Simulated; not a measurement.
# N2 with CH3I: superposition error and deformation

Aim: split the binding of a pair into the counterpoise interaction, the basis-set superposition error and the cost of deforming the fragments.

The runs use an electronic-structure code, Gaussian basis; PBE0-D4 structures, single points in def2-TZVPPD.

Levels: PBE-D4, revPBE-D4, BLYP-D4, r2SCAN-D4, B97M-V, PBE0-D4, B3LYP-D4, HSE06-D4, wB97X-V, wB97M-V, B2PLYP, Hartree-Fock, MP2, CCSD, CCSD(T).

Cores are frozen in the correlated methods. Filled d shells of the heavier atoms are correlated. Core potentials replace the inner electrons past krypton, and spin-orbit coupling is left out. B3LYP uses VWN-RPA correlation. B2PLYP carries no dispersion term here.

129 further runs of the same task are left out: 129 set aside as unsound or not needed. Runs told in other sessions of the task aren't counted.

**1. The starting structure**

The relaxed pair: 7 atoms, charge 0, spin multiplicity 1.

Atoms are counted from 1 here; the program's logs count them from 0.

Bond lengths: N1–N2 1.089 Å, C3–I4 2.129 Å, C3–H5 1.086 Å, C3–H6 1.086 Å, C3–H7 1.086 Å. Angles: I4–C3–H5 107.5°, I4–C3–H6 107.6°, I4–C3–H7 107.6°, H5–C3–H6 111.4°, H5–C3–H7 111.3°, H6–C3–H7 111.2°.

Geometry (Å):

| atom | x (Å) | y (Å) | z (Å) |
| --- | --- | --- | --- |
| N1 | 0.10200 | 0.29014 | -3.38719 |
| N2 | -0.22383 | -0.18914 | -2.46494 |
| C3 | -0.11203 | -0.19787 | 1.21815 |
| I4 | 1.15608 | 1.45331 | 0.77387 |
| H5 | -0.44601 | -0.61584 | 0.27362 |
| H6 | 0.47102 | -0.91729 | 1.78464 |
| H7 | -0.94723 | 0.17669 | 1.80174 |

Atoms 1 to 2 are fragment A (N2), the rest fragment B (CH3I). From earlier runs, pair energy (eV) and counterpoise interaction (kJ/mol):

| method | E(pair) | interaction |
| --- | --- | --- |
| PBE-D4 | -12164.01117 | -5.13 |
| revPBE-D4 | -12169.57445 | -3.87 |
| BLYP-D4 | -12166.85860 | -3.64 |
| r2SCAN-D4 | -12169.93581 | -3.46 |
| B97M-V | -12168.23347 | -4.26 |
| PBE0-D4 | -12164.76354 | -4.58 |
| B3LYP-D4 | -12172.06134 | -4.09 |
| HSE06-D4 | -12164.50213 | -4.62 |
| wB97X-V | -12167.60891 | -4.24 |
| wB97M-V | -12167.31925 | -3.96 |
| B2PLYP | -12161.65305 | -1.58 |
| MP2 | -12145.48370 | -4.51 |
| CCSD(T) | -12146.06127 | -3.46 |

First each fragment is run alone in its own basis, frozen in the shape it has in the pair (a, b).

**2. PBE-D4/def2-TZVPPD**

The input, a/in.yaml:

```yaml
crystal:
  periodic: [false, false, false]
  atoms:
    - {symbol: N, position_ang: [0.101995, 0.290140, -3.387192]}
    - {symbol: N, position_ang: [-0.223827, -0.189138, -2.464935]}
basis:
  gaussian: {orbitals: "def2-TZVPPD.json"}
hamiltonian: {xc: pbe, dispersion: d4}
```

The input, b/in.yaml:

```yaml
crystal:
  periodic: [false, false, false]
  atoms:
    - {symbol: C, position_ang: [-0.112031, -0.197875, 1.218151]}
    - {symbol: I, position_ang: [1.156078, 1.453315, 0.773872]}
    - {symbol: H, position_ang: [-0.446010, -0.615837, 0.273621]}
    - {symbol: H, position_ang: [0.471022, -0.917294, 1.784637]}
    - {symbol: H, position_ang: [-0.947227, 0.176688, 1.801745]}
basis:
  gaussian: {orbitals: "def2-TZVPPD.json"}
hamiltonian: {xc: pbe, dispersion: d4}
```

The basis file named in the input lies beside it (Basis Set Exchange, JSON).

Each run has its own folder and the same command.

On the command line:

```sh
> dft run in.yaml --threads 4 --pin off --events-out ev --progress --plain --max-ram 9574MiB
```

Log of a:

```text
Functional definition: PBE
  name "PBE"
  cite "Perdew, Burke & Ernzerhof, Phys. Rev. Lett. 77, 3865 (1996) doi:10.1103/PhysRevLett.77.3865"
  parent pbe
  parameter kappa = 0.804
  parameter beta = 0.06672455060314922
  exchange = pbe_x(kappa = kappa, mu = beta*pi^2/3)
  correlation = pbe_c(beta = beta)
358 factors; their error is unknown
mean field evaluation 1: about -2976.4668 eV, gradient 3.2e1 eV
mean field evaluation 2: about -2976.6172 eV, gradient 2.9e1 eV
mean field evaluation 4: about -2978.3502 eV, gradient 6.1e-2 eV
mean field evaluation 8: about -2978.3462 eV, gradient 7.0e-4 eV
mean field -2978.34624804 eV, -109.4522058200 hartree, gradient 2.2e-5 eV, S^2 0.000000; 0 other end points of the search recorded, 0 dependent functions left out
reference -2978.34627023 eV, -109.4522066353 hartree; 7, 7 occupied and 67, 67 virtual orbitals, 358 factors
Total energy: -2978.35615739 eV, -109.4525699816 hartree
```

b printed (excerpt; [...] marks lines left out):

```text
[... 4 set-up lines as earlier in the session ...]
[...]
765 factors; their error is unknown
[...]
mean field -9185.53439472 eV, -337.5621628270 hartree, gradient 3.6e-5 eV, S^2 0.000000; 0 other end points of the search recorded, 0 dependent functions left out
reference -9185.53443908 eV, -337.5621644572 hartree; 17, 17 occupied and 130, 130 virtual orbitals, 765 factors
Total energy: -9185.59882976 eV, -337.5645307711 hartree
```

Times: 0.2 s (a), 0.75 s (b) on 4 threads of Arm Neoverse V1, shared host.

**3. r2SCAN-D4/def2-TZVPPD**

The same edit goes into each in.yaml of step 2 (a, b):

```diff
-hamiltonian: {xc: pbe, dispersion: d4}
+hamiltonian: {xc: r2scan, dispersion: d4}
```

Each run has its own folder and the same command.

On the command line:

```sh
> dft run in.yaml --threads 4 --pin off --events-out ev --progress --plain --max-ram 9574MiB
```

Log of a (excerpt; [...] marks lines left out):

```text
Functional definition: r2SCAN
  name "r2SCAN"
  cite "Furness, Kaplan, Ning, Perdew & Sun, J. Phys. Chem. Lett. 11, 8208 (2020) doi:10.1021/acs.jpclett.0c02405"
  cite "Furness, Kaplan, Ning, Perdew & Sun, J. Phys. Chem. Lett. 11, 9248 (2020) doi:10.1021/acs.jpclett.0c03077"
  parent r2scan
[...]
358 factors; their error is unknown
[...]
mean field -2979.98671595 eV, -109.5124919034 hartree, gradient 2.5e-6 eV, S^2 0.000000; 0 other end points of the search recorded, 0 dependent functions left out
reference -2979.98672219 eV, -109.5124921330 hartree; 7, 7 occupied and 67, 67 virtual orbitals, 358 factors
Total energy: -2979.98893898 eV, -109.5125735983 hartree
```

Output in b (excerpt; [...] marks lines left out):

```text
[... 5 set-up lines as earlier in the session ...]
[...]
765 factors; their error is unknown
[...]
mean field -9189.89520638 eV, -337.7224196999 hartree, gradient 3.8e-5 eV, S^2 0.000000; 0 other end points of the search recorded, 0 dependent functions left out
reference -9189.89521742 eV, -337.7224201056 hartree; 17, 17 occupied and 130, 130 virtual orbitals, 765 factors
Total energy: -9189.90887741 eV, -337.7229221007 hartree
```

Times: 0.5 s (a), 1.7 s (b) on 4 threads of Arm Neoverse V1, shared host.

**4. PBE0-D4/def2-TZVPPD**

Each input of step 3 (a, b) changes in the same lines:

```diff
-hamiltonian: {xc: r2scan, dispersion: d4}
+hamiltonian: {xc: pbe0, dispersion: d4}
+output: {orbitals: {seedname: orbitals}}
```

The same command starts each run, in its folder.

On the command line:

```sh
> dft run in.yaml --threads 4 --pin off --events-out ev --progress --plain --max-ram 9574MiB
```

Log of a (excerpt; [...] marks lines left out):

```text
Functional definition: PBE0
  name "PBE0"
  cite "Adamo & Barone, J. Chem. Phys. 110, 6158 (1999) doi:10.1063/1.478522"
[... 2 set-up lines as earlier in the session ...]
[...]
358 factors; their error is unknown
[...]
mean field -2978.19948790 eV, -109.4468124842 hartree, gradient 2.2e-6 eV, S^2 0.000000; 0 other end points of the search recorded, 0 dependent functions left out
reference -2978.19950325 eV, -109.4468130483 hartree; 7, 7 occupied and 67, 67 virtual orbitals, 358 factors
Total energy: -2978.20749251 eV, -109.4471066481 hartree
```

Log of b (excerpt; [...] marks lines left out):

```text
[... 5 set-up lines as earlier in the session ...]
[...]
810 factors; their error is unknown
[...]
mean field -9186.45301758 eV, -337.5959215946 hartree, gradient 4.0e-5 eV, S^2 0.000000; 0 other end points of the search recorded, 0 dependent functions left out
reference -9186.45304690 eV, -337.5959226722 hartree; 17, 17 occupied and 130, 130 virtual orbitals, 810 factors
Total energy: -9186.50635719 eV, -337.5978817891 hartree
```

Times: 0.2 s (a), 1.1 s (b) on 4 threads of Arm Neoverse V1, shared host.

**5. B3LYP-D4/def2-TZVPPD**

Each input of step 4 (a, b) changes in the same lines:

```diff
-hamiltonian: {xc: pbe0, dispersion: d4}
-output: {orbitals: {seedname: orbitals}}
+hamiltonian: {xc: {name: B3LYP}, dispersion: d4}
```

One command serves all of them, each in its own folder.

On the command line:

```sh
> dft run in.yaml --threads 4 --pin off --events-out ev --progress --plain --max-ram 9574MiB
```

a printed (excerpt; [...] marks lines left out):

```text
Functional definition: B3LYP
  name "B3LYP"
  cite "Stephens, Devlin, Chabalowski & Frisch, J. Phys. Chem. 98, 11623 (1994) doi:10.1021/j100096a001"
  cite "Becke, Phys. Rev. A 38, 3098 (1988) doi:10.1103/PhysRevA.38.3098"
  cite "Lee, Yang & Parr, Phys. Rev. B 37, 785 (1988) doi:10.1103/PhysRevB.37.785"
  cite "Vosko, Wilk & Nusair, Can. J. Phys. 58, 1200 (1980) doi:10.1139/p80-159"
[...]
358 factors; their error is unknown
[...]
mean field -2981.65467780 eV, -109.5737883711 hartree, gradient 1.6e-6 eV, S^2 0.000000; 0 other end points of the search recorded, 0 dependent functions left out
reference -2981.65481306 eV, -109.5737933416 hartree; 7, 7 occupied and 67, 67 virtual orbitals, 358 factors
Total energy: -2981.67083961 eV, -109.5743823067 hartree
```

Log of b (excerpt; [...] marks lines left out):

```text
[... 6 set-up lines as earlier in the session ...]
[...]
794 factors; their error is unknown
[...]
mean field -9190.23883154 eV, -337.7350476915 hartree, gradient 2.1e-5 eV, S^2 0.000000; 0 other end points of the search recorded, 0 dependent functions left out
reference -9190.23904690 eV, -337.7350556059 hartree; 17, 17 occupied and 130, 130 virtual orbitals, 794 factors
Total energy: -9190.34543600 eV, -337.7389653330 hartree
```

Times: 0.25 s (a), 1.1 s (b) on 4 threads of Arm Neoverse V1, shared host.

**6. wB97X-V/def2-TZVPPD**

Each input of step 5 (a, b) changes in the same lines:

```diff
-hamiltonian: {xc: {name: B3LYP}, dispersion: d4}
+hamiltonian: {xc: {name: wB97X-V}}
```

The same command starts each run, in its folder.

On the command line:

```sh
> dft run in.yaml --threads 4 --pin off --events-out ev --progress --plain --max-ram 9574MiB
```

Output in a (excerpt; [...] marks lines left out):

```text
Functional definition: wB97X-V
  name "wB97X-V"
  cite "Mardirossian & Head-Gordon, Phys. Chem. Chem. Phys. 16, 9904 (2014) doi:10.1039/C3CP54374A"
  cite "Becke, J. Chem. Phys. 107, 8554 (1997) doi:10.1063/1.475007"
  cite "Vydrov & Van Voorhis, J. Chem. Phys. 133, 244103 (2010) doi:10.1063/1.3521275"
[...]
      + integral(e_c_pw_opposite_spin*poly(b97_u_opposite, cos0, cos1)) + vv10(b, c)
358 factors; their error is unknown
78 factors; integrals over basis functions are off by at most 8.6e-5 eV
[...]
mean field -2980.74840918 eV, -109.5404836134 hartree, gradient 2.1e-5 eV, S^2 0.000000; 0 other end points of the search recorded, 0 dependent functions left out
reference -2980.74840802 eV, -109.5404835711 hartree; 7, 7 occupied and 67, 67 virtual orbitals, 358 factors
Total energy: -2980.74840802 eV, -109.5404835711 hartree
```

Output in b (excerpt; [...] marks lines left out):

```text
[... 5 set-up lines as earlier in the session ...]
[...]
      + integral(e_c_pw_opposite_spin*poly(b97_u_opposite, cos0, cos1)) + vv10(b, c)
794 factors; their error is unknown
238 factors; integrals over basis functions are off by at most 3.7e-5 eV
[...]
mean field -9186.81426607 eV, -337.6091972318 hartree, gradient 6.5e-5 eV, S^2 0.000000; 0 other end points of the search recorded, 0 dependent functions left out
reference -9186.81426427 eV, -337.6091971656 hartree; 17, 17 occupied and 130, 130 virtual orbitals, 794 factors
Total energy: -9186.81426427 eV, -337.6091971656 hartree
```

Wall times: 0.5 s (a), 2.9 s (b) on 4 threads of Arm Neoverse V1, shared host.

**7. wB97M-V/def2-TZVPPD**

Each input of step 6 (a, b) changes in the same lines:

```diff
-hamiltonian: {xc: {name: wB97X-V}}
+hamiltonian: {xc: {name: wB97M-V}}
```

The same command starts each run, in its folder.

On the command line:

```sh
> dft run in.yaml --threads 4 --pin off --events-out ev --progress --plain --max-ram 9574MiB
```

a printed (excerpt; [...] marks lines left out):

```text
Functional definition: wB97M-V
  name "wB97M-V"
  cite "Mardirossian & Head-Gordon, J. Chem. Phys. 144, 214110 (2016) doi:10.1063/1.4952647"
[... 2 set-up lines as earlier in the session ...]
  # Of w^i u^j: cxij and so on, Table III.
[...]
  gx(w, u) = 1 - cx + cx01*u + cx10*w
[...]
      + integral(e_c_pw_mod_opposite_spin*gos(b97_w_opposite, b97_u_opposite)) + vv10(b, c)
358 factors; their error is unknown
78 factors; integrals over basis functions are off by at most 8.6e-5 eV
[...]
mean field -2981.07707354 eV, -109.5525618059 hartree, gradient 1.6e-5 eV, S^2 0.000000; 0 other end points of the search recorded, 0 dependent functions left out
reference -2981.07710225 eV, -109.5525628611 hartree; 7, 7 occupied and 67, 67 virtual orbitals, 358 factors
Total energy: -2981.07710225 eV, -109.5525628611 hartree
```

Output in b (excerpt; [...] marks lines left out):

```text
[... 5 set-up lines as earlier in the session ...]
  # Of w^i u^j: cxij and so on, Table III.
[...]
  gx(w, u) = 1 - cx + cx01*u + cx10*w
[...]
      + integral(e_c_pw_mod_opposite_spin*gos(b97_w_opposite, b97_u_opposite)) + vv10(b, c)
794 factors; their error is unknown
238 factors; integrals over basis functions are off by at most 3.7e-5 eV
[...]
mean field -9186.19845124 eV, -337.5865664542 hartree, gradient 6.4e-5 eV, S^2 0.000000; 0 other end points of the search recorded, 0 dependent functions left out
reference -9186.19850224 eV, -337.5865683283 hartree; 17, 17 occupied and 130, 130 virtual orbitals, 794 factors
Total energy: -9186.19850224 eV, -337.5865683283 hartree
```

Times: 0.55 s (a), 3.2 s (b) on 4 threads of Arm Neoverse V1, shared host.

**8. B2PLYP/def2-TZVPPD**

The same edit goes into each in.yaml of step 7 (a, b):

```diff
-hamiltonian: {xc: {name: wB97M-V}}
+hamiltonian: {xc: {name: B2PLYP}}
```

One command serves all of them, each in its own folder.

On the command line:

```sh
> dft run in.yaml --threads 4 --pin off --events-out ev --progress --plain --max-ram 9574MiB
```

Log of a (excerpt; [...] marks lines left out):

```text
Functional definition: B2PLYP
  name "B2PLYP"
  cite "Grimme, J. Chem. Phys. 124, 034108 (2006) doi:10.1063/1.2148954"
[... 2 set-up lines as earlier in the session ...]
[...]
478 factors; integrals over basis functions are off by at most 8.4e-4 eV
[...]
mean field -2976.36351867 eV, -109.3793418593 hartree, gradient 1.9e-6 eV, S^2 0.000000; 0 other end points of the search recorded, 0 dependent functions left out
2 core orbitals not correlated: weight in the atoms' cores, before any rotation towards them, 1.000 or more for the frozen orbitals, at most 0.000 for the correlated occupied ones
reference -2976.36360795 eV, -109.3793451405 hartree; 5, 5 occupied and 67, 67 virtual orbitals, 478 factors
second order -12.53621711 eV of doubles, -0.00000000 eV of singles
Total energy: -2979.74838657 eV, -109.5037334605 hartree
```

Log of b (excerpt; [...] marks lines left out):

```text
[... 5 set-up lines as earlier in the session ...]
[...]
1018 factors; integrals over basis functions are off by at most 8.7e-4 eV
[...]
mean field -9176.01782154 eV, -337.2124352134 hartree, gradient 2.5e-6 eV, S^2 0.000000; 0 other end points of the search recorded, 0 dependent functions left out
5 core orbitals not correlated: weight in the atoms' cores, before any rotation towards them, 1.000 or more for the frozen orbitals, at most 0.000 for the correlated occupied ones
reference -9176.01795285 eV, -337.2124400388 hartree; 12, 12 occupied and 130, 130 virtual orbitals, 1018 factors
second order -21.71644894 eV of doubles, -0.00000000 eV of singles
Total energy: -9181.88139406 eV, -337.4279175290 hartree
```

Times: 0.35 s (a), 1.9 s (b) on 4 threads of Arm Neoverse V1, shared host.

**9. BLYP-D4/def2-TZVPPD**

The same edit goes into each in.yaml of step 8 (a, b):

```diff
-hamiltonian: {xc: {name: B2PLYP}}
+hamiltonian: {xc: {name: BLYP}, dispersion: d4}
```

One command serves all of them, each in its own folder.

On the command line:

```sh
> dft run in.yaml --threads 4 --pin off --events-out ev --progress --plain --max-ram 9574MiB
```

Log of a (excerpt; [...] marks lines left out):

```text
Functional definition: BLYP
  name "BLYP"
[... 2 set-up lines as earlier in the session ...]
[...]
358 factors; their error is unknown
[...]
mean field -2981.31765810 eV, -109.5614031255 hartree, gradient 2.8e-5 eV, S^2 0.000000; 0 other end points of the search recorded, 0 dependent functions left out
reference -2981.31785058 eV, -109.5614101988 hartree; 7, 7 occupied and 67, 67 virtual orbitals, 358 factors
Total energy: -2981.34143216 eV, -109.5622768059 hartree
```

Log of b (excerpt; [...] marks lines left out):

```text
[... 4 set-up lines as earlier in the session ...]
[...]
765 factors; their error is unknown
[...]
mean field -9185.32918263 eV, -337.5546214220 hartree, gradient 3.3e-5 eV, S^2 0.000000; 0 other end points of the search recorded, 0 dependent functions left out
reference -9185.32948421 eV, -337.5546325048 hartree; 17, 17 occupied and 130, 130 virtual orbitals, 765 factors
Total energy: -9185.47601724 eV, -337.5600174943 hartree
```

They took 0.2 s (a), 0.95 s (b) on 4 threads of Arm Neoverse V1, shared host.

**10. revPBE-D4/def2-TZVPPD**

The same edit goes into each in.yaml of step 9 (a, b):

```diff
-hamiltonian: {xc: {name: BLYP}, dispersion: d4}
+hamiltonian: {xc: {name: revPBE}, dispersion: d4}
```

One command serves all of them, each in its own folder.

On the command line:

```sh
> dft run in.yaml --threads 4 --pin off --events-out ev --progress --plain --max-ram 9574MiB
```

a printed (excerpt; [...] marks lines left out):

```text
Functional definition: revPBE
  name "revPBE"
  cite "Zhang & Yang, Phys. Rev. Lett. 80, 890 (1998) doi:10.1103/PhysRevLett.80.890"
[... 1 set-up line as earlier in the session ...]
[...]
358 factors; their error is unknown
[...]
mean field -2980.95988198 eV, -109.5482550954 hartree, gradient 2.1e-5 eV, S^2 0.000000; 0 other end points of the search recorded, 0 dependent functions left out
reference -2980.95991214 eV, -109.5482562041 hartree; 7, 7 occupied and 67, 67 virtual orbitals, 358 factors
Total energy: -2981.00080993 eV, -109.5497591701 hartree
```

b printed (excerpt; [...] marks lines left out):

```text
[... 4 set-up lines as earlier in the session ...]
[...]
765 factors; their error is unknown
[...]
mean field -9188.32479226 eV, -337.6647080452 hartree, gradient 3.9e-5 eV, S^2 0.000000; 0 other end points of the search recorded, 0 dependent functions left out
reference -9188.32485167 eV, -337.6647102287 hartree; 17, 17 occupied and 130, 130 virtual orbitals, 765 factors
Total energy: -9188.53027782 eV, -337.6722595004 hartree
```

They took 0.2 s (a), 0.75 s (b) on 4 threads of Arm Neoverse V1, shared host.

**11. B97M-V/def2-TZVPPD**

Each input of step 10 (a, b) changes in the same lines:

```diff
-hamiltonian: {xc: {name: revPBE}, dispersion: d4}
+hamiltonian: {xc: {name: B97M-V}}
```

One command serves all of them, each in its own folder.

On the command line:

```sh
> dft run in.yaml --threads 4 --pin off --events-out ev --progress --plain --max-ram 9574MiB
```

Log of a (excerpt; [...] marks lines left out):

```text
Functional definition: B97M-V
  name "B97M-V"
  cite "Mardirossian & Head-Gordon, J. Chem. Phys. 142, 074111 (2015) doi:10.1063/1.4907719"
[... 2 set-up lines as earlier in the session ...]
  # Of w^i u^j: cxij and so on, Table III.
[...]
  gx(w, u) = cx00 + cx01*u + cx02*u^2 + (cx10 + cx11*u)*w
[...]
  gos(w, u) = cos00 + cos01*u + cos03*u^3 + cos10*w + cos32*w^3*u^2
[...]
      + integral(e_c_pw_mod_opposite_spin*gos(b97_w_opposite, b97_u_opposite)) + vv10(b, c)
358 factors; their error is unknown
[...]
mean field -2981.12765819 eV, -109.5544207575 hartree, gradient 1.1e-6 eV, S^2 0.000000; 0 other end points of the search recorded, 0 dependent functions left out
reference -2981.12769301 eV, -109.5544220372 hartree; 7, 7 occupied and 67, 67 virtual orbitals, 358 factors
Total energy: -2981.12769301 eV, -109.5544220372 hartree
```

b printed (excerpt; [...] marks lines left out):

```text
[... 5 set-up lines as earlier in the session ...]
  # Of w^i u^j: cxij and so on, Table III.
[...]
  gx(w, u) = cx00 + cx01*u + cx02*u^2 + (cx10 + cx11*u)*w
[...]
  gos(w, u) = cos00 + cos01*u + cos03*u^3 + cos10*w + cos32*w^3*u^2
[...]
      + integral(e_c_pw_mod_opposite_spin*gos(b97_w_opposite, b97_u_opposite)) + vv10(b, c)
765 factors; their error is unknown
[...]
mean field -9187.05908816 eV, -337.6181942774 hartree, gradient 3.2e-5 eV, S^2 0.000000; 0 other end points of the search recorded, 0 dependent functions left out
reference -9187.05915341 eV, -337.6181966756 hartree; 17, 17 occupied and 130, 130 virtual orbitals, 765 factors
Total energy: -9187.05915341 eV, -337.6181966756 hartree
```

Wall times: 0.5 s (a), 3.5 s (b) on 4 threads of Arm Neoverse V1, shared host.

**12. HSE06-D4/def2-TZVPPD**

The same edit goes into each in.yaml of step 11 (a, b):

```diff
-hamiltonian: {xc: {name: B97M-V}}
+hamiltonian: {xc: hse06, dispersion: d4}
```

One command serves all of them, each in its own folder.

On the command line:

```sh
> dft run in.yaml --threads 4 --pin off --events-out ev --progress --plain --max-ram 9574MiB
```

Output in a (excerpt; [...] marks lines left out):

```text
Functional definition: HSE06
  name "HSE06"
  cite "Heyd, Scuseria & Ernzerhof, J. Chem. Phys. 118, 8207 (2003) doi:10.1063/1.1564060"
  cite "Krukau, Vydrov, Izmaylov & Scuseria, J. Chem. Phys. 125, 224106 (2006) doi:10.1063/1.2404663"
  cite "Heyd & Scuseria, J. Chem. Phys. 120, 7274 (2004) doi:10.1063/1.1668634"
  cite "Ernzerhof & Perdew, J. Chem. Phys. 109, 3313 (1998) doi:10.1063/1.476928"
[...]
358 factors; their error is unknown
27 factors; integrals over basis functions are off by at most 4.5e-5 eV
[...]
mean field -2978.05885860 eV, -109.4416444527 hartree, gradient 4.0e-6 eV, S^2 0.000000; 0 other end points of the search recorded, 0 dependent functions left out
reference -2978.05887904 eV, -109.4416452041 hartree; 7, 7 occupied and 67, 67 virtual orbitals, 358 factors
Total energy: -2978.06615649 eV, -109.4419126453 hartree
```

Output in b (excerpt; [...] marks lines left out):

```text
[... 6 set-up lines as earlier in the session ...]
[...]
810 factors; their error is unknown
70 factors; integrals over basis functions are off by at most 5.2e-5 eV
[...]
mean field -9186.33624653 eV, -337.5916303375 hartree, gradient 2.5e-5 eV, S^2 0.000000; 0 other end points of the search recorded, 0 dependent functions left out
reference -9186.33628499 eV, -337.5916317509 hartree; 17, 17 occupied and 130, 130 virtual orbitals, 810 factors
Total energy: -9186.38596819 eV, -337.5934575749 hartree
```

They took 0.25 s (a), 1.2 s (b) on 4 threads of Arm Neoverse V1, shared host.

(Part 1 of 3 ends here.)
